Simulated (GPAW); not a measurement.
# ZrIn (P1) in GPAW: reference runs

How does ZrIn come out in PBE? The cell is run as given.

Program: GPAW 26.7.0. These are calculated values, not measurements. Logs are shortened: lines on timing, memory, paths and dates and some standing lists are left out, and cuts for length are marked. The log counts tension as positive stress, the text compression.

**1. The cell of the first run**

The typed cell holds 2 atoms: a = 5.349 Å, b = 5.509 Å, c = 5.432 Å, α = 35.10°, β = 35.72°, γ = 33.49°.

The cell comes from a database or a generator and needn't be the stable form of this composition.

**2. Single point, PBE (cell sheared at random, sigma 0.06, atoms nudged by 0.01 Å)**

run.py reads:

```python
from ase import Atoms
from ase.dft.bandgap import bandgap
from ase.io import write
from ase.units import Bohr, GPa
from gpaw import GPAW, PW
from gpaw.elf import elf_from_dft_calculation

atoms = Atoms(['Zr', 'In'],
              cell=[[1.42876153, 1.00205677, 5.05642768],
                    [-1.70250056, 0.99760291, 5.14373531],
                    [-0.14072667, -1.90915293, 5.08357042]],
              scaled_positions=[[0.4963189, 0.50688688, 0.49835002],
                                [0.0036811, 0.99311312, 0.00164998]],
              pbc=True)

calc = GPAW(mode=PW(600),
            xc='PBE',
            kpts={'size': (10, 10, 9), 'gamma': True},
            occupations={'name': 'fermi-dirac', 'width': 0.05},
            nbands=24,
            convergence={'density': 1e-05, 'energy': 1e-05},
            maxiter=150,
            txt='gpaw.txt')
atoms.calc = calc
energy = atoms.get_potential_energy()
forces = atoms.get_forces()
stress = atoms.get_stress()
calc.write('gs.gpw')
write('result.traj', atoms)
print(f'Energy: {energy:.6f} eV')
print('Forces (eV/A):')
print(forces.round(4))
print('Stress (GPa):', (stress / GPa).round(3))
print('Fermi level:', round(calc.get_fermi_level(), 4), 'eV')
print(f'Gap: {bandgap(calc)[0]:.4f} eV, direct: {bandgap(calc, direct=True)[0]:.4f} eV')

# fields on the real-space grid
write('density.cube', atoms, data=calc.get_pseudo_density() * Bohr**3)
write('potential.cube', atoms, data=calc.get_electrostatic_potential())
write('elf.cube', atoms, data=elf_from_dft_calculation(calc).data)
```

Potentials or basis: GPAW PAW data sets (gpaw-data 1.2.1), pw.

The run is started by

```
OMP_NUM_THREADS=1 python run.py
```

gpaw.txt:

```text
__  _  _
 | _ |_)|_||  |
 |__||  | ||/\| - 26.7.0

Input parameters:
  mode=PW(ecut=600.0),
  convergence={'density': 1e-05, 'energy': 1e-05},
  kpts=MonkhorstPack(size=(10, 10, 9), gamma=True),
  maxiter=150,
  nbands=24,
  occupations=Occupations(name='fermi-dirac', width=0.05),
  xc=XC(name='PBE')

Diagonalizing LCAO Hamiltonian
Converting LCAO to pw mode

          Zr

        In

Atoms  # Å, Bohr magnetons
|   | symbol |         x |        y |        z |    initial magnetic moments |
|---|--------|-----------|----------|----------|-----------------------------|
| 0 |     Zr | -0.223985 | 0.051585 | 7.650290 | ( 0.0000,  0.0000,  0.0000) |
| 1 |     In | -1.685748 | 0.991271 | 5.135312 | ( 0.0000,  0.0000,  0.0000) |

Unit cell  # Å
| periodic |         x |         y |        z |  lengths |    angles |
|----------|-----------|-----------|----------|----------|-----------|
|      yes |  1.428762 |  1.002057 | 5.056428 | 5.349106 | 35.102867 |
|      yes | -1.702501 |  0.997603 | 5.143735 | 5.509241 | 35.719969 |
|      yes | -0.140727 | -1.909153 | 5.083570 | 5.432067 | 33.493295 |

Number of symmetries: 1
Symmetry operations  # r_c * U_cc + t_c -> r_c
|   | kind |            matrix            |
|---|------|------------------------------|
| 0 |  E   |  1, 0, 0,  0, 1, 0,  0, 0, 1 |

BZ-sampling:
  Number of BZ points: 900
  Number of IBZ points: 452

  Monkhorst-Pack size: [10, 10, 9]
  Monkhorst-Pack shift: [0.05, 0.05, 0.0]

K-points  # in reciprocal-cell coordinates
|     |                                coordinates |     weight |
|-----|--------------------------------------------|------------|
|   0 | (  0.00000000,   0.00000000,   0.00000000) | 0.00111111 |
|   1 | (  0.00000000,   0.00000000,   0.11111111) | 0.00222222 |
|   2 | (  0.00000000,   0.00000000,   0.22222222) | 0.00222222 |
|   3 | (  0.00000000,   0.00000000,   0.33333333) | 0.00222222 |
|   4 | (  0.00000000,   0.00000000,   0.44444444) | 0.00222222 |
|   5 | (  0.00000000,   0.10000000,  -0.44444444) | 0.00222222 |
|   6 | (  0.00000000,   0.10000000,  -0.33333333) | 0.00222222 |
|   7 | (  0.00000000,   0.10000000,  -0.22222222) | 0.00222222 |
|   8 | (  0.00000000,   0.10000000,  -0.11111111) | 0.00222222 |
|   9 | (  0.00000000,   0.10000000,   0.00000000) | 0.00222222 |
| ... |                                            |            |
| 451 | (  0.50000000,   0.50000000,   0.44444444) | 0.00222222 |

Plane wave coefficients: 1565
Cutoff: 600.0 eV

Spin-components: 1 (collinear spins)
Bands:           24
Projectors:      12
Spin-degeneracy: 2
Datatype:        complex128

Parallelization:
  kpt:    1
  domain: 1
  band:   1

Density:
  Valence electrons: 25.0
  Components: 1
  Grid points: [32 32 32]
  Charge: 0.0  # |e|

Potential:
  Grid points: [32 32 32]

species:
  Zr:
    name:    Zirconium
    Z:       40.0
    valence: 12
    core:    28
    charge:  0.0  # [|e|]
    compensation charges:
      type: gauss
      rc: 0.40  # [Å]
      lmax: 2
    cutoffs:
      filter: 2.39  # [Å]
      core: 1.59  # [Å]
    projectors
    | kind |    occ | energy [eV] | rcut [Å] |
    |------|--------|-------------|----------|
    |   4s |  2.000 |     -54.478 |    1.323 |
    |   5s |  2.000 |      -4.438 |    1.323 |
    |   4p |  6.000 |     -32.467 |    1.334 |
    |   5p |  0.000 |      -1.470 |    1.334 |
    |   4d |  2.000 |      -3.600 |    1.244 |
    |    d |        |      23.611 |    1.244 |

    Using partial waves for Zr as LCAO basis

  In:
    name:    Indium
    Z:       49.0
    valence: 13
    core:    36
    charge:  0.0  # [|e|]
    compensation charges:
      type: gauss
      rc: 0.36  # [Å]
      lmax: 2
    cutoffs:
      filter: 2.09  # [Å]
      core: 2.48  # [Å]
    projectors
    | kind |    occ | energy [eV] | rcut [Å] |
    |------|--------|-------------|----------|
    |   5s |  2.000 |      -8.203 |    1.185 |
    |   5p |  1.000 |      -2.521 |    1.244 |
    |   4d | 10.000 |     -18.629 |    1.148 |
    |    s |        |      19.008 |    1.185 |
    |    p |        |      24.691 |    1.244 |
    |    d |        |       8.583 |    1.148 |

    Using partial waves for In as LCAO basis

Reference energy: -257868.990895  # eV

eigensolver:
  PPCG
  Converge bands: occupied
  niter=2

density mixing:
  MSR1-Mixer
  Pratt-step length: 0.05
  Maximum mixing coefficient: 0.75
  Old densities: 10
  SVD Regularization: 0.005
  Good broyden scale: 1.0
  Trust region scale: 1.0
  Backstep threshold: 4.0
  History deletion threshold: 6.0
  Fourier metric: weight=20.0, sigma=0.015

occupation numbers:
  Fermi-Dirac:
    width: 0.0500  # eV

poisson solver:
  ecut: 4800.0  # eV

xc functional:
  name: PBE with 2 nearest neighbor stencil

convergence criteria:
- Maximum integral of absolute [dens]ity change: 1e-05 electrons / valence electron
- Maximum [total energy] change in last 3 cyles: 1e-05 eV / valence electron
- Maximum integral of absolute [eigenst]ate change: 4e-08 eV^2 / valence electron
maximum number of iterations: 150

SCF iterations
|iter     | |      energy | eigst |  dens |
|---------|-|-------------|-------|-------|
|iter:   1| |  -10.881823 | -0.07 |       |
|iter:   2| |  -10.788480 | -2.22 | -1.32 |
|iter:   3| |  -10.512872 | -1.84 | -1.37 |
|iter:   4| |  -10.504796 | -2.74 | -1.85 |
|iter:   5| |  -10.506215 | -3.74 | -2.23 |
|iter:   6| |  -10.505785 | -4.51 | -2.68 |
|iter:   7| |  -10.505784 | -6.05 | -3.62 |
|iter:   8| |  -10.505785c| -6.86 | -4.11 |
|iter:   9| |  -10.505785c| -7.54c| -4.70 |
|iter:  10| |  -10.505785c| -7.79c| -5.03c|

Converged in 10 steps
Energy contributions relative to reference atoms: (reference = -257868.990895)

Energy contributions:
  Kinetic:          12.237248
  Coulomb:         -11.580906
  Zero:              0.538061
  External:          0.000000
  Xc:              -11.692418
  Entropy:          -0.015541
  Spinorbit:         0.000000
  ----------------------------
  Free energy:     -10.513556
  Extrapolated:    -10.505785

dipole moment: (-10.002088, 6.394307, -16.940686)  # |e|*Ang

Fermi level: 8.668
Eigenvalues  # (at kpt = [0.000, 0.000, 0.000])
| band index |      eig [eV] | occ [0-2] |
|------------|---------------|-----------|
|          0 |       -40.188 |     2.000 |
|        ... |               |           |
|          4 |        -5.660 |     2.000 |
|          5 |        -5.548 |     2.000 |
|          6 |        -5.495 |     2.000 |
|          7 |        -5.301 |     2.000 |
|          8 |        -5.269 |     2.000 |
|          9 |        -0.006 |     2.000 |
[... 8 lines left out ...]
|         18 |        18.928 |     0.000 |
|         19 |        19.434 |     0.000 |
|        ... |               |           |
|         23 |        23.829 |     0.000 |

No gap
No difference between direct/indirect transitions

Forces  # eV/Ang
|        x |        y |        z |
|----------|----------|----------|
|  0.04791 | -0.02447 | -0.09401 |  # Zr   0
| -0.04788 |  0.02446 |  0.09388 |  # In   1

Stress tensor  # eV/Ang^3
|         x |        y |         z |
|-----------|----------|-----------|
| -0.012338 | 0.012112 | -0.011651 |
|  0.012112 | 0.018101 |  0.016792 |
| -0.011651 | 0.016792 | -0.002723 |

# Writing to gs.gpw (mode='')
```

It took 4.8 min on 1 thread of Intel Xeon Platinum 8488C (Sapphire Rapids), shared host; peak memory 0.6 GiB.

What came out:

```
Free energy            : -10.5136 eV
Pressure               : -0.2 GPa
Largest force          : 0.108 eV/Å
Band gap on the k mesh : none (metal or under the smearing width)
```

Forces in eV/Å, atoms in the order of the input:
```
Zr   0.048 -0.024 -0.094
In  -0.048  0.024  0.094
```

Stress tensor (GPa, compression positive):
```
 1.98 -1.94  1.87
-1.94 -2.90 -2.69
 1.87 -2.69  0.44
```

Levels at points of the mesh, in eV from the Fermi level:
```csv
k point,band 10,band 11,band 12,band 13,band 14,band 15
"(0.00, 0.00, 0.00)",-8.67,-2.36,-1.39,0.76,1.83,3.03
"(0.00, 0.50, 0.00)",-3.60,-3.17,-2.25,-0.90,1.45,4.12
"(0.50, 0.00, 0.00)",-3.60,-3.11,-2.34,-0.59,1.48,3.29
"(0.50, 0.50, 0.00)",-4.78,-2.64,-1.70,0.26,0.57,2.80
```

Caveat: the program warned that so skewed a cell can give wrong results.
